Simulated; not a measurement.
**CH3Se (doublet): geometry optimisation**

Where does this start of CH3Se (doublet) end when it is relaxed?

Method: UKS PBE0/def2-SVP; program: unnamed code, Gaussian basis.

### 1 Where the work starts

5 atoms, charge 0, spin multiplicity 2.

Atoms are counted from 1 here; the program's logs count them from 0.

Bond lengths: C1–Se2 1.974 Å, C1–H3 1.087 Å, C1–H4 1.088 Å, C1–H5 1.088 Å. Angles: Se2–C1–H3 106.8°, Se2–C1–H4 109.7°, Se2–C1–H5 109.7°, H3–C1–H4 110.0°, H3–C1–H5 110.0°, H4–C1–H5 110.5°.

Coordinates:

```xyz
5
CH3Se
C    -1.2367    0.0034    0.9735
Se    0.2906    1.2543    0.9488
H    -1.8557    0.2786    1.8239
H    -0.8742   -1.0155    1.0906
H    -1.8062    0.1023    0.0514
```

The start is a generated structure. Sticks and bond lists go by distance. No spin-orbit coupling is included. 

### 2 Relaxation

Input file in.yaml:

```yaml
crystal:
  periodic: [false, false, false]
  atoms:
    - {symbol: C, position_ang: [-1.236690, 0.003420, 0.973480]}
    - {symbol: Se, position_ang: [0.290570, 1.254320, 0.948850]}
    - {symbol: H, position_ang: [-1.855670, 0.278610, 1.823940]}
    - {symbol: H, position_ang: [-0.874190, -1.015540, 1.090640]}
    - {symbol: H, position_ang: [-1.806230, 0.102270, 0.051370]}
basis:
  gaussian: {orbitals: def2-SVP}
magnetization: {spin_polarized: true, initial_magnetization: 1}
hamiltonian: {xc: pbe0}
relax: {f_tol: 0.01, max_steps: 150}
```

Launch:

```console
$ dft run in.yaml --threads 1 --pin off --events-out ev --progress --plain --max-ram 24576MiB --backend cuda --devices 0, --max-vram 18GiB
```

What it wrote:

```text
Functional definition: PBE0
  name "PBE0"
  cite "Adamo & Barone, J. Chem. Phys. 110, 6158 (1999) doi:10.1063/1.478522"
  cite "Perdew, Burke & Ernzerhof, Phys. Rev. Lett. 77, 3865 (1996) doi:10.1103/PhysRevLett.77.3865"
  parent pbe
  parameter a = 0.25
  parameter kappa = 0.804
  parameter beta = 0.06672455060314922
  exchange = (1 - a)*pbe_x(kappa = kappa, mu = beta*pi^2/3) + a*exact_x
  correlation = pbe_c(beta = beta)
651 factors; integrals over basis functions are off by at most 3.7e-4 eV
mean field evaluation 1: about -66413.6917 eV, gradient 2.5e1 eV
mean field evaluation 2: about -66411.4299 eV, gradient 3.1e1 eV
mean field evaluation 4: about -66416.7245 eV, gradient 7.3e-1 eV
mean field evaluation 8: about -66416.7311 eV, gradient 1.1e-2 eV
mean field evaluation 16: about -66416.7311 eV, gradient 4.4e-4 eV
mean field evaluation 32: about -66416.7301 eV, gradient 2.2e-2 eV
mean field -66416.73107845 eV, -2440.7698482560 hartree, gradient 3.0e-6 eV, S^2 0.753022; 2 other end points of the search recorded, 0 dependent functions left out
the calculation of the forces begins
reference -66416.73109729 eV, -2440.7698489482 hartree; 22, 21 occupied and 39, 40 virtual orbitals, 651 factors
relax step   1: F+E_penalty+E_count = -66416.73107845 eV  Δ(F+E_penalty+E_count) = +0.000e0 eV  max|allowed force component| = 8.884e-1 eV/Å  Δτ_max = 0.0000 Å  (112 SCF iters, accepted)
these checks for a lower state are left out or cut short: starts, cluster_reference, orbital_swaps, neighbouring_geometries, increment
651 factors; integrals over basis functions are off by at most 3.6e-4 eV
mean field -66416.74965100 eV, -2440.7705307844 hartree, gradient 3.6e-8 eV, S^2 0.752962; 0 other end points of the search recorded, 0 dependent functions left out
the calculation of the forces begins
reference -66416.74966980 eV, -2440.7705314754 hartree; 22, 21 occupied and 39, 40 virtual orbitals, 651 factors
relax step   2: F+E_penalty+E_count = -66416.74965100 eV  Δ(F+E_penalty+E_count) = -1.857e-2 eV  max|allowed force component| = 3.942e-1 eV/Å  Δτ_max = 0.0181 Å  (90 SCF iters, accepted)
these checks for a lower state are left out or cut short: starts, cluster_reference, orbital_swaps, neighbouring_geometries, increment
651 factors; integrals over basis functions are off by at most 3.5e-4 eV
mean field evaluation 64: about -66416.7534 eV, gradient 2.8e-5 eV
mean field -66416.75342337 eV, -2440.7706694164 hartree, gradient 7.8e-8 eV, S^2 0.752929; 0 other end points of the search recorded, 0 dependent functions left out
the calculation of the forces begins
reference -66416.75344217 eV, -2440.7706701074 hartree; 22, 21 occupied and 39, 40 virtual orbitals, 651 factors
relax step   3: F+E_penalty+E_count = -66416.75342337 eV  Δ(F+E_penalty+E_count) = -3.772e-3 eV  max|allowed force component| = 1.056e-2 eV/Å  Δτ_max = 0.0135 Å  (91 SCF iters, accepted)
these checks for a lower state are left out or cut short: starts, cluster_reference, orbital_swaps, neighbouring_geometries, increment
651 factors; integrals over basis functions are off by at most 3.5e-4 eV
mean field -66416.75343402 eV, -2440.7706698078 hartree, gradient 2.5e-6 eV, S^2 0.752929; 0 other end points of the search recorded, 0 dependent functions left out
the calculation of the forces begins
reference -66416.75345282 eV, -2440.7706704986 hartree; 22, 21 occupied and 39, 40 virtual orbitals, 651 factors
relax step   4: F+E_penalty+E_count = -66416.75343402 eV  Δ(F+E_penalty+E_count) = -1.065e-5 eV  max|allowed force component| = 2.162e-3 eV/Å  Δτ_max = 0.0008 Å  (54 SCF iters, accepted)
651 factors; integrals over basis functions are off by at most 3.5e-4 eV
mean field evaluation 96: about -66416.7534 eV, gradient 1.0e-2 eV
mean field -66416.75343402 eV, -2440.7706698078 hartree, gradient 2.5e-6 eV, S^2 0.752929; 3 other end points of the search recorded, 0 dependent functions left out
the calculation of the forces begins
reference -66416.75345282 eV, -2440.7706704987 hartree; 22, 21 occupied and 39, 40 virtual orbitals, 651 factors
Total energy: -66416.75345282 eV, -2440.7706704987 hartree
Atom 0 at    -1.215400     0.011004     0.962395 Å, force    -0.000804     0.000889    -0.000389 eV/Å
Atom 1 at     0.271202     1.244606     0.955628 Å, force     0.002162     0.002011     0.000530 eV/Å
Atom 2 at    -1.847901     0.284097     1.822857 Å, force     0.000266    -0.000311     0.000202 eV/Å
Atom 3 at    -0.873765    -1.023755     1.099267 Å, force    -0.000364    -0.001854     0.000477 eV/Å
Atom 4 at    -1.816346     0.107127     0.048134 Å, force    -0.001259    -0.000734    -0.000821 eV/Å
Dipole moment:    -0.240235    -0.187573     0.013556 e Å
```

It took 8.5 s on 1 × NVIDIA H100 80GB HBM3 with 1 thread of AMD EPYC 7R13 (Zen 3), shared host; peak host memory 1.6 GiB.

The steps of the relaxation:

```csv
step,energy from step 1 (eV),largest force component (eV/Å)
1,0.0000,0.8884
2,-0.0186,0.3942
3,-0.0223,0.0106
4,-0.0224,0.0022
```

Distances of close pairs at the start and the end, largest changes first:

```csv
bond,before (Å),after (Å),change (Å)
C1–Se2,1.974,1.932,-0.043
C1–H3,1.087,1.102,+0.015
C1–H4,1.088,1.098,+0.010
C1–H5,1.088,1.098,+0.010
```

Mulliken charges at the end point, from the report:

```csv
atom,value (e)
C1,-0.24
Se2,-0.06
H3,0.10
H4,0.10
H5,0.10
```

At the end: Bond lengths: C1–Se2 1.932 Å, C1–H3 1.102 Å, C1–H4 1.098 Å, C1–H5 1.098 Å. Angles: Se2–C1–H3 106.6°, Se2–C1–H4 111.3°, Se2–C1–H5 111.2°, H3–C1–H4 108.3°, H3–C1–H5 108.3°, H4–C1–H5 110.9°.

### 3 Outcome

| quantity | value |
| --- | --- |
| steps | 4 |
| energy gained | 0.022 eV |
| shift from the start (rms) | 0.017 Å |
| total energy | -66416.7535 eV |
| dipole moment | 1.47 D |
| ⟨S²⟩ | 0.753 |

What this shows: The bonds of the start are those of the end. C1–Se2 went from 1.974 to 1.932 Å. No vibrations were run, so this is a stationary point, not a proven minimum, and this spin need not be the ground state's.
